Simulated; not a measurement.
**C₅H₁₂ClGaO: single points with varied inputs**

How do the results and run time of C₅H₁₂ClGaO respond when the settings are drawn wide?

Computed with an electronic-structure code, Gaussian basis. Level: the settings change from run to run.

## (1) The molecule

An earlier PBE0-D4 in a triple-zeta def2 set relaxation fixed the geometry.

20 atoms, charge 0, spin multiplicity 1.

Atoms are counted from 1 here; the program's logs count them from 0.

Bond lengths: C1–C2 1.524 Å, C1–H9 1.092 Å, C1–H10 1.092 Å, C1–H11 1.094 Å, C2–Ga3 1.954 Å, C2–H12 1.094 Å, C2–H13 1.094 Å, Ga3–Cl4 2.162 Å, Ga3–O5 1.773 Å, O5–C6 1.415 Å, C6–C7 1.517 Å, C6–C8 1.517 Å, C6–H14 1.098 Å, C7–H15 1.092 Å, C7–H16 1.093 Å, C7–H17 1.094 Å, C8–H18 1.094 Å, C8–H19 1.093 Å and more. Angles: C2–C1–H9 111.8°, C2–C1–H10 111.8°, C2–C1–H11 111.0°, H9–C1–H10 106.9°, H9–C1–H11 107.6°, H10–C1–H11 107.6°, C1–C2–Ga3 114.3°, C1–C2–H12 111.4°, C1–C2–H13 111.5°, Ga3–C2–H12 106.7°, Ga3–C2–H13 106.8°, H12–C2–H13 105.6°, C2–Ga3–Cl4 121.2°, C2–Ga3–O5 119.8°, Cl4–Ga3–O5 119.0°, Ga3–O5–C6 130.2°, O5–C6–C7 111.4°, O5–C6–C8 111.3° and more.

## (2) PBEsol/STO-3G

Set apart from the defaults: D3(BJ) with three-body dispersion, high accuracy.

Input file in.yaml:

```yaml
crystal:
  periodic: [false, false, false]
  atoms:
    - {symbol: C, position_ang: [2.614957, -0.745180, -1.865534]}
    - {symbol: C, position_ang: [1.713011, 0.440133, -2.186302]}
    - {symbol: Ga, position_ang: [0.221238, 0.673124, -0.945329]}
    - {symbol: Cl, position_ang: [-1.236395, 2.245025, -1.228202]}
    - {symbol: O, position_ang: [0.049233, -0.419730, 0.439613]}
    - {symbol: C, position_ang: [-0.931076, -0.455882, 1.458811]}
    - {symbol: C, position_ang: [-0.909737, 0.811668, 2.292023]}
    - {symbol: C, position_ang: [-2.307007, -0.748477, 0.890917]}
    - {symbol: H, position_ang: [3.058683, -0.658697, -0.871597]}
    - {symbol: H, position_ang: [2.065951, -1.688846, -1.886918]}
    - {symbol: H, position_ang: [3.432848, -0.822126, -2.587883]}
    - {symbol: H, position_ang: [2.272620, 1.380731, -2.184665]}
    - {symbol: H, position_ang: [1.280648, 0.356246, -3.188064]}
    - {symbol: H, position_ang: [-0.640554, -1.295694, 2.104303]}
    - {symbol: H, position_ang: [0.096375, 0.997193, 2.674232]}
    - {symbol: H, position_ang: [-1.588581, 0.726757, 3.144425]}
    - {symbol: H, position_ang: [-1.223080, 1.672671, 1.694974]}
    - {symbol: H, position_ang: [-2.648651, 0.077311, 0.260475]}
    - {symbol: H, position_ang: [-3.036694, -0.885018, 1.693110]}
    - {symbol: H, position_ang: [-2.283780, -1.661192, 0.291610]}
basis:
  gaussian: {orbitals: STO-3G}
hamiltonian: {xc: {name: PBEsol}, dispersion: d3bjatm}
accuracy: high
output: {forces: true}
```

On the command line:

```sh
$ dft run in.yaml --threads 4 --pin off --events-out ev --progress --plain --max-ram 46080MiB --backend cpu
```

Output, cut to the lines that bear on the results:

```text
Functional definition: PBEsol
  name "PBEsol"
  cite "Perdew et al., Phys. Rev. Lett. 100, 136406 (2008) doi:10.1103/PhysRevLett.100.136406"
  cite "Perdew, Burke & Ernzerhof, Phys. Rev. Lett. 77, 3865 (1996) doi:10.1103/PhysRevLett.77.3865"
  parent pbesol
[...]
1473 factors; integrals over basis functions are off by at most 1.5e-8 eV
[...]
mean field -71374.07312098 eV, -2622.9488081115 hartree, gradient 1.5e-8 eV, S^2 0.000000; 6 other end points of the search recorded, 0 dependent functions left out
[...]
reference -71374.07312464 eV, -2622.9488082461 hartree; 49, 49 occupied and 20, 20 virtual orbitals, 1473 factors
Total energy: -71374.28672960 eV, -2622.9566580838 hartree
Atom 0 at     2.614957    -0.745180    -1.865534 Å, force     0.309840    -0.311573     0.003009 eV/Å
Atom 1 at     1.713011     0.440133    -2.186302 Å, force    -2.897770     0.808802     2.056111 eV/Å
Atom 2 at     0.221238     0.673124    -0.945329 Å, force     0.676978    -2.500789     2.087201 eV/Å
Atom 3 at    -1.236395     2.245025    -1.228202 Å, force     0.628026    -0.779341     0.234849 eV/Å
Atom 4 at     0.049233    -0.419730     0.439613 Å, force     2.488511     2.742911    -5.530271 eV/Å
Atom 5 at    -0.931076    -0.455882     1.458811 Å, force    -0.802713     0.042122     0.756422 eV/Å
Atom 6 at    -0.909737     0.811668     2.292023 Å, force    -0.089489     0.792272     0.570442 eV/Å
Atom 7 at    -2.307007    -0.748477     0.890917 Å, force    -0.931855    -0.143860    -0.273448 eV/Å
Atom 8 at     3.058683    -0.658697    -0.871597 Å, force     0.207845     0.116038     0.457746 eV/Å
Atom 9 at     2.065951    -1.688846    -1.886918 Å, force    -0.303060    -0.411044    -0.061557 eV/Å
Atom 10 at     3.432848    -0.822126    -2.587883 Å, force     0.386490    -0.027023    -0.349238 eV/Å
Atom 11 at     2.272620     1.380731    -2.184665 Å, force     0.442179     0.322134    -0.029095 eV/Å
Atom 12 at     1.280648     0.356246    -3.188064 Å, force    -0.039731    -0.179886    -0.520949 eV/Å
Atom 13 at    -0.640554    -1.295694     2.104303 Å, force     0.222483    -0.706727     0.565679 eV/Å
Atom 14 at     0.096375     0.997193     2.674232 Å, force     0.463749     0.089835     0.172599 eV/Å
Atom 15 at    -1.588581     0.726757     3.144425 Å, force    -0.294281    -0.090491     0.370372 eV/Å
Atom 16 at    -1.223080     1.672671     1.694974 Å, force    -0.118894     0.342100    -0.327552 eV/Å
Atom 17 at    -2.648651     0.077311     0.260475 Å, force    -0.078624     0.384463    -0.287168 eV/Å
Atom 18 at    -3.036694    -0.885018     1.693110 Å, force    -0.280068    -0.073275     0.385833 eV/Å
Atom 19 at    -2.283780    -1.661192     0.291610 Å, force     0.010382    -0.416667    -0.280986 eV/Å
Dipole moment:     0.105410    -0.394973     0.332180 e Å
```

It took 6 s on 4 threads of AMD EPYC 7R13, shared host.

Largest force 6.656 eV/Å, dipole 2.53 D.

## (3) r2SCANh/def2-mTZVPP

This run has unrestricted orbitals.

Edit in.yaml of step 2 so:

```diff
@@ -24,5 +24,5 @@
 basis:
-  gaussian: {orbitals: STO-3G}
-hamiltonian: {xc: {name: PBEsol}, dispersion: d3bjatm}
-accuracy: high
+  gaussian: {orbitals: def2-mTZVPP}
+magnetization: {spin_polarized: true, initial_magnetization: 0}
+hamiltonian: {xc: {name: r2SCANh}}
 output: {forces: true}
```

Launched as before.

Output, cut to the lines that bear on the results:

```text
Functional definition: r2SCANh
  name "r2SCANh"
  cite "Bursch, Neugebauer, Ehlert & Grimme, J. Chem. Phys. 156, 134105 (2022) doi:10.1063/5.0086040"
  cite "Furness, Kaplan, Ning, Perdew & Sun, J. Phys. Chem. Lett. 11, 8208 (2020) doi:10.1021/acs.jpclett.0c02405"
  cite "Furness, Kaplan, Ning, Perdew & Sun, J. Phys. Chem. Lett. 11, 9248 (2020) doi:10.1021/acs.jpclett.0c03077"
  parent r2scan
[...]
2244 factors; integrals over basis functions are off by at most 1.2e-3 eV
[...]
mean field -72327.98580344 eV, -2658.0044526068 hartree, gradient 7.5e-5 eV, S^2 0.000000; 0 other end points of the search recorded, 0 dependent functions left out
[...]
reference -72327.98581758 eV, -2658.0044531264 hartree; 49, 49 occupied and 193, 193 virtual orbitals, 2244 factors
Total energy: -72327.98581758 eV, -2658.0044531264 hartree
[...]
Atom 10 at     3.432848    -0.822126    -2.587883 Å, force    -0.030969     0.006931     0.023530 eV/Å
Atom 11 at     2.272620     1.380731    -2.184665 Å, force    -0.002753    -0.024053    -0.006183 eV/Å
Atom 12 at     1.280648     0.356246    -3.188064 Å, force     0.017614    -0.001627     0.018248 eV/Å
Atom 13 at    -0.640554    -1.295694     2.104303 Å, force     0.006179     0.012221    -0.019350 eV/Å
Atom 14 at     0.096375     0.997193     2.674232 Å, force    -0.024970    -0.006298    -0.014713 eV/Å
Atom 15 at    -1.588581     0.726757     3.144425 Å, force     0.017289    -0.001989    -0.024889 eV/Å
Atom 16 at    -1.223080     1.672671     1.694974 Å, force     0.006046    -0.027999     0.006542 eV/Å
Atom 17 at    -2.648651     0.077311     0.260475 Å, force     0.016895    -0.015416     0.018518 eV/Å
Atom 18 at    -3.036694    -0.885018     1.693110 Å, force     0.022889     0.004038    -0.018485 eV/Å
Atom 19 at    -2.283780    -1.661192     0.291610 Å, force     0.004320     0.026829     0.013634 eV/Å
Dipole moment:     0.240593    -0.212680    -0.005351 e Å
```

Run time: 16 s. Hardware: 4 threads of AMD EPYC 7R13, shared host.

Largest force 0.277 eV/Å, dipole 1.54 D, ⟨S²⟩ 0.000.

## (4) SVWN5/aug-pcseg-2

Options: multiplicity 3, atoms shaken by 0.15 Å, density fitting with cc-pVTZ-jkfit, finite nuclei.

Input file in.yaml:

```yaml
crystal:
  periodic: [false, false, false]
  atoms:
    - {symbol: C, position_ang: [2.439152, -0.842838, -1.918944]}
    - {symbol: C, position_ang: [1.737350, 0.525320, -1.895841]}
    - {symbol: Ga, position_ang: [0.299340, 0.761172, -0.877688]}
    - {symbol: Cl, position_ang: [-1.283656, 2.438474, -1.297220]}
    - {symbol: O, position_ang: [0.183125, -0.555651, 0.294746]}
    - {symbol: C, position_ang: [-0.675176, -0.481064, 1.294592]}
    - {symbol: C, position_ang: [-0.864691, 0.853338, 2.337919]}
    - {symbol: C, position_ang: [-1.948990, -0.652055, 0.645878]}
    - {symbol: H, position_ang: [2.917776, -0.580499, -0.555284]}
    - {symbol: H, position_ang: [2.114315, -1.611081, -1.925338]}
    - {symbol: H, position_ang: [3.518938, -0.737897, -2.814542]}
    - {symbol: H, position_ang: [2.099383, 1.788685, -1.966428]}
    - {symbol: H, position_ang: [1.539215, 0.141741, -3.160947]}
    - {symbol: H, position_ang: [-0.602163, -1.233719, 2.062132]}
    - {symbol: H, position_ang: [0.010660, 1.110232, 2.557516]}
    - {symbol: H, position_ang: [-1.721780, 1.017078, 3.138012]}
    - {symbol: H, position_ang: [-1.286305, 1.479693, 1.693341]}
    - {symbol: H, position_ang: [-2.710714, 0.156965, -0.007248]}
    - {symbol: H, position_ang: [-3.054029, -0.948821, 1.883554]}
    - {symbol: H, position_ang: [-2.223449, -1.707185, 0.383777]}
basis:
  gaussian: {orbitals: aug-pcseg-2, fitting: {mean_field: cc-pVTZ-jkfit}, nuclear_model: gaussian}
magnetization: {spin_polarized: true, initial_magnetization: 2}
hamiltonian: {xc: {name: SVWN5}}
```

On the command line:

```sh
$ dft run in.yaml --threads 4 --pin off --events-out ev --progress --plain --max-ram 46080MiB --backend cuda --devices 0, --max-vram 37GiB
```

Output, cut to the lines that bear on the results:

```text
Functional definition: SVWN5
  name "SVWN5"
  cite "Dirac, Proc. Camb. Phil. Soc. 26, 376 (1930) doi:10.1017/S0305004100016108"
  cite "Slater, Phys. Rev. 81, 385 (1951) doi:10.1103/PhysRev.81.385"
  cite "Vosko, Wilk & Nusair, Can. J. Phys. 58, 1200 (1980) doi:10.1139/p80-159"
[...]
1162 factors; integrals over basis functions are off by at most 9.4e-1 eV
[...]
mean field -72132.58883304 eV, -2650.8237463893 hartree, gradient 1.7e-6 eV, S^2 2.002892; 10 other end points of the search recorded, 0 dependent functions left out
reference -72132.58894190 eV, -2650.8237503901 hartree; 50, 48 occupied and 611, 613 virtual orbitals, 1162 factors
Total energy: -72132.58894190 eV, -2650.8237503901 hartree
```

Wall time 31 s (1 × H100 (card shared with other runs) with 4 threads of AMD EPYC 7R13, shared host); peak host memory 1.8 GiB.

⟨S²⟩ 2.003.

## (5) wB97M-V/cc-pVTZ

Options: the search for lower states set to light.

Input file in.yaml:

```yaml
crystal:
  periodic: [false, false, false]
  atoms:
    - {symbol: C, position_ang: [2.614957, -0.745180, -1.865534]}
    - {symbol: C, position_ang: [1.713011, 0.440133, -2.186302]}
    - {symbol: Ga, position_ang: [0.221238, 0.673124, -0.945329]}
    - {symbol: Cl, position_ang: [-1.236395, 2.245025, -1.228202]}
    - {symbol: O, position_ang: [0.049233, -0.419730, 0.439613]}
    - {symbol: C, position_ang: [-0.931076, -0.455882, 1.458811]}
    - {symbol: C, position_ang: [-0.909737, 0.811668, 2.292023]}
    - {symbol: C, position_ang: [-2.307007, -0.748477, 0.890917]}
    - {symbol: H, position_ang: [3.058683, -0.658697, -0.871597]}
    - {symbol: H, position_ang: [2.065951, -1.688846, -1.886918]}
    - {symbol: H, position_ang: [3.432848, -0.822126, -2.587883]}
    - {symbol: H, position_ang: [2.272620, 1.380731, -2.184665]}
    - {symbol: H, position_ang: [1.280648, 0.356246, -3.188064]}
    - {symbol: H, position_ang: [-0.640554, -1.295694, 2.104303]}
    - {symbol: H, position_ang: [0.096375, 0.997193, 2.674232]}
    - {symbol: H, position_ang: [-1.588581, 0.726757, 3.144425]}
    - {symbol: H, position_ang: [-1.223080, 1.672671, 1.694974]}
    - {symbol: H, position_ang: [-2.648651, 0.077311, 0.260475]}
    - {symbol: H, position_ang: [-3.036694, -0.885018, 1.693110]}
    - {symbol: H, position_ang: [-2.283780, -1.661192, 0.291610]}
basis:
  gaussian: {orbitals: cc-pVTZ}
hamiltonian: {xc: {name: wB97M-V}}
scf: {lower_state_search: light}
output: {forces: true}
```

The command is unchanged.

Output, cut to the lines that bear on the results:

```text
Functional definition: wB97M-V
  name "wB97M-V"
  cite "Mardirossian & Head-Gordon, J. Chem. Phys. 144, 214110 (2016) doi:10.1063/1.4952647"
  cite "Becke, J. Chem. Phys. 107, 8554 (1997) doi:10.1063/1.475007"
  cite "Vydrov & Van Voorhis, J. Chem. Phys. 133, 244103 (2010) doi:10.1063/1.3521275"
  # Of w^i u^j: cxij and so on, Table III.
[...]
  gx(w, u) = 1 - cx + cx01*u + cx10*w
  gss(w, u) = css00 + css04*u^4 + css10*w + css20*w^2 + css43*w^4*u^3
  gos(w, u) = cos00 + cos10*w + (cos20 + cos21*u)*w^2 + (cos60 + cos61*u)*w^6
[...]
      + integral(e_c_pw_mod_opposite_spin*gos(b97_w_opposite, b97_u_opposite)) + vv10(b, c)
2363 factors; their error is unknown
596 factors; integrals over basis functions are off by at most 5.8e-6 eV
[...]
Atom 10 at     3.432848    -0.822126    -2.587883 Å, force    -0.075323     0.001633     0.072274 eV/Å
Atom 11 at     2.272620     1.380731    -2.184665 Å, force    -0.036550    -0.088848    -0.012364 eV/Å
Atom 12 at     1.280648     0.356246    -3.188064 Å, force     0.053218     0.005244     0.082006 eV/Å
Atom 13 at    -0.640554    -1.295694     2.104303 Å, force    -0.037246     0.082880    -0.054755 eV/Å
Atom 14 at     0.096375     0.997193     2.674232 Å, force    -0.071825    -0.017105    -0.033943 eV/Å
Atom 15 at    -1.588581     0.726757     3.144425 Å, force     0.048466     0.002031    -0.069108 eV/Å
Atom 16 at    -1.223080     1.672671     1.694974 Å, force     0.021466    -0.060159     0.027622 eV/Å
Atom 17 at    -2.648651     0.077311     0.260475 Å, force     0.031895    -0.047727     0.039358 eV/Å
Atom 18 at    -3.036694    -0.885018     1.693110 Å, force     0.059475     0.013856    -0.057320 eV/Å
Atom 19 at    -2.283780    -1.661192     0.291610 Å, force     0.005648     0.069790     0.042608 eV/Å
Dipole moment:     0.234191    -0.196142    -0.017197 e Å
```

Wall time 6 s (1 × H100 (card shared with other runs) with 4 threads of AMD EPYC 7R13, shared host).

Largest force 0.340 eV/Å, dipole 1.47 D.

## (6) HSE06/STO-3G

Options: D4 dispersion.

Edit in.yaml of step 5 so:

```diff
@@ -24,5 +24,4 @@
 basis:
-  gaussian: {orbitals: cc-pVTZ}
-hamiltonian: {xc: {name: wB97M-V}}
-scf: {lower_state_search: light}
+  gaussian: {orbitals: STO-3G}
+hamiltonian: {xc: {name: HSE06}, dispersion: d4}
 output: {forces: true}
```

On the command line:

```sh
$ dft run in.yaml --threads 4 --pin off --events-out ev --progress --plain --max-ram 46080MiB --backend cpu
```

Output, cut to the lines that bear on the results:

```text
Functional definition: HSE06
  name "HSE06"
  cite "Heyd, Scuseria & Ernzerhof, J. Chem. Phys. 118, 8207 (2003) doi:10.1063/1.1564060"
  cite "Krukau, Vydrov, Izmaylov & Scuseria, J. Chem. Phys. 125, 224106 (2006) doi:10.1063/1.2404663"
  cite "Heyd & Scuseria, J. Chem. Phys. 120, 7274 (2004) doi:10.1063/1.1668634"
  cite "Ernzerhof & Perdew, J. Chem. Phys. 109, 3313 (1998) doi:10.1063/1.476928"
  cite "Perdew, Burke & Ernzerhof, Phys. Rev. Lett. 77, 3865 (1996) doi:10.1103/PhysRevLett.77.3865"
  parent pbe
[...]
  # The whole range is PBE's own exchange, as in plane waves. The composition of these papers is wPBEh.
[...]
887 factors; integrals over basis functions are off by at most 4.1e-5 eV
128 factors; integrals over basis functions are off by at most 1.8e-7 eV
[...]
Atom 10 at     3.432848    -0.822126    -2.587883 Å, force     0.181727    -0.017401    -0.158673 eV/Å
Atom 11 at     2.272620     1.380731    -2.184665 Å, force     0.294552     0.039683    -0.044447 eV/Å
Atom 12 at     1.280648     0.356246    -3.188064 Å, force     0.108736    -0.158512    -0.238066 eV/Å
Atom 13 at    -0.640554    -1.295694     2.104303 Å, force     0.113956    -0.469436     0.409640 eV/Å
Atom 14 at     0.096375     0.997193     2.674232 Å, force     0.207142     0.043160     0.071479 eV/Å
Atom 15 at    -1.588581     0.726757     3.144425 Å, force    -0.115070    -0.058317     0.146437 eV/Å
Atom 16 at    -1.223080     1.672671     1.694974 Å, force    -0.039511     0.133339    -0.143172 eV/Å
Atom 17 at    -2.648651     0.077311     0.260475 Å, force    -0.019029     0.154734    -0.121433 eV/Å
Atom 18 at    -3.036694    -0.885018     1.693110 Å, force    -0.094931    -0.035756     0.167698 eV/Å
Atom 19 at    -2.283780    -1.661192     0.291610 Å, force     0.006326    -0.181263    -0.129957 eV/Å
Dipole moment:     0.147887    -0.382572     0.276486 e Å
```

It took 2 s on 4 threads of AMD EPYC 7R13, shared host.

Largest force 6.330 eV/Å, dipole 2.38 D.

## (7) BLYP/def2-TZVPP

This run has D3(BJ) with three-body dispersion.

Edit in.yaml of step 6 so:

```diff
@@ -24,4 +24,4 @@
 basis:
-  gaussian: {orbitals: STO-3G}
-hamiltonian: {xc: {name: HSE06}, dispersion: d4}
+  gaussian: {orbitals: def2-TZVPP}
+hamiltonian: {xc: {name: BLYP}, dispersion: d3bjatm}
 output: {forces: true}
```

On the command line:

```sh
$ dft run in.yaml --threads 4 --pin off --events-out ev --progress --plain --max-ram 46080MiB --backend cuda --devices 0, --max-vram 37GiB
```

Output, cut to the lines that bear on the results:

```text
Functional definition: BLYP
  name "BLYP"
  cite "Becke, Phys. Rev. A 38, 3098 (1988) doi:10.1103/PhysRevA.38.3098"
  cite "Lee, Yang & Parr, Phys. Rev. B 37, 785 (1988) doi:10.1103/PhysRevB.37.785"
[...]
2421 factors; their error is unknown
[...]
mean field -72332.71258358 eV, -2658.1781585732 hartree, gradient 5.2e-5 eV, S^2 0.000000; 0 other end points of the search recorded, 0 dependent functions left out
[...]
reference -72332.71311709 eV, -2658.1781781791 hartree; 49, 49 occupied and 395, 395 virtual orbitals, 2421 factors
Total energy: -72333.73662424 eV, -2658.2157913731 hartree
Atom 0 at     2.614957    -0.745180    -1.865534 Å, force     0.159519    -0.211851     0.061523 eV/Å
Atom 1 at     1.713011     0.440133    -2.186302 Å, force     0.082680     0.161002    -0.243317 eV/Å
Atom 2 at     0.221238     0.673124    -0.945329 Å, force     0.121168     0.137061    -0.281092 eV/Å
[...]
Atom 10 at     3.432848    -0.822126    -2.587883 Å, force     0.125719    -0.021042    -0.101392 eV/Å
Atom 11 at     2.272620     1.380731    -2.184665 Å, force     0.056360     0.120602     0.006033 eV/Å
Atom 12 at     1.280648     0.356246    -3.188064 Å, force    -0.066506    -0.004619    -0.113907 eV/Å
Atom 13 at    -0.640554    -1.295694     2.104303 Å, force     0.047900    -0.128558     0.095710 eV/Å
Atom 14 at     0.096375     0.997193     2.674232 Å, force     0.133327     0.042414     0.057532 eV/Å
Atom 15 at    -1.588581     0.726757     3.144425 Å, force    -0.089850    -0.000967     0.129548 eV/Å
Atom 16 at    -1.223080     1.672671     1.694974 Å, force    -0.028834     0.103157    -0.054860 eV/Å
Atom 17 at    -2.648651     0.077311     0.260475 Å, force    -0.048488     0.081295    -0.074128 eV/Å
Atom 18 at    -3.036694    -0.885018     1.693110 Å, force    -0.114403    -0.027887     0.105751 eV/Å
Atom 19 at    -2.283780    -1.661192     0.291610 Å, force    -0.012841    -0.120735    -0.089406 eV/Å
Dipole moment:     0.238515    -0.204339    -0.012729 e Å
```

Wall time 3.1 s (1 × H100 (card shared with other runs) with 4 threads of AMD EPYC 7R13, shared host).

Largest force 0.728 eV/Å, dipole 1.51 D.

## (8) PBE0-DH/aug-pcseg-2

This run has multiplicity 3.

Edit in.yaml of step 7 so:

```diff
@@ -24,4 +24,5 @@
 basis:
-  gaussian: {orbitals: def2-TZVPP}
-hamiltonian: {xc: {name: BLYP}, dispersion: d3bjatm}
+  gaussian: {orbitals: aug-pcseg-2}
+magnetization: {spin_polarized: true, initial_magnetization: 2}
+hamiltonian: {xc: {name: PBE0-DH}}
 output: {forces: true}
```

Same command.

Output, cut to the lines that bear on the results:

```text
Functional definition: PBE0-DH
  name "PBE0-DH"
  cite "Brémond & Adamo, J. Chem. Phys. 135, 024106 (2011) doi:10.1063/1.3604569"
  cite "Perdew, Burke & Ernzerhof, Phys. Rev. Lett. 77, 3865 (1996) doi:10.1103/PhysRevLett.77.3865"
[...]
3971 factors; integrals over basis functions are off by at most 1.0e-3 eV
[...]
mean field -72300.40773787 eV, -2656.9909773902 hartree, gradient 1.4e-6 eV, S^2 2.018654; 14 other end points of the search recorded, 0 dependent functions left out
20 core orbitals not correlated: weight in the atoms' cores, before any rotation towards them, 1.000 or more for the frozen orbitals, at most 0.000 for the correlated occupied ones
reference -72300.40779760 eV, -2656.9909795852 hartree; 30, 28 occupied and 611, 613 virtual orbitals, 3971 factors
second order -47.99974115 eV of doubles, -0.00000000 eV of singles
[...]
Atom 10 at     3.432848    -0.822126    -2.587883 Å, force    -0.093418    -0.017783     0.119323 eV/Å
Atom 11 at     2.272620     1.380731    -2.184665 Å, force    -0.018661    -0.260280     0.065544 eV/Å
Atom 12 at     1.280648     0.356246    -3.188064 Å, force     0.104230    -0.115295     0.211204 eV/Å
Atom 13 at    -0.640554    -1.295694     2.104303 Å, force     0.003140     0.199456    -0.226933 eV/Å
Atom 14 at     0.096375     0.997193     2.674232 Å, force    -0.199852    -0.000201    -0.079506 eV/Å
Atom 15 at    -1.588581     0.726757     3.144425 Å, force     0.078369    -0.348428    -0.276638 eV/Å
Atom 16 at    -1.223080     1.672671     1.694974 Å, force     0.113576    -0.154439     0.088667 eV/Å
Atom 17 at    -2.648651     0.077311     0.260475 Å, force     0.093503    -0.175002     0.071682 eV/Å
Atom 18 at    -3.036694    -0.885018     1.693110 Å, force     0.440193     0.054706     0.085523 eV/Å
Atom 19 at    -2.283780    -1.661192     0.291610 Å, force    -0.027054     0.192041     0.092611 eV/Å
Dipole moment:    -0.280942    -0.714034     1.066919 e Å
```

Run time: 95 s. Hardware: 1 × H100 (card shared with other runs) with 4 threads of AMD EPYC 7R13, shared host; peak host memory 9.8 GiB.

Largest force 5.000 eV/Å, dipole 6.31 D, ⟨S²⟩ 2.019.

(Part 1 of 2 ends here.)
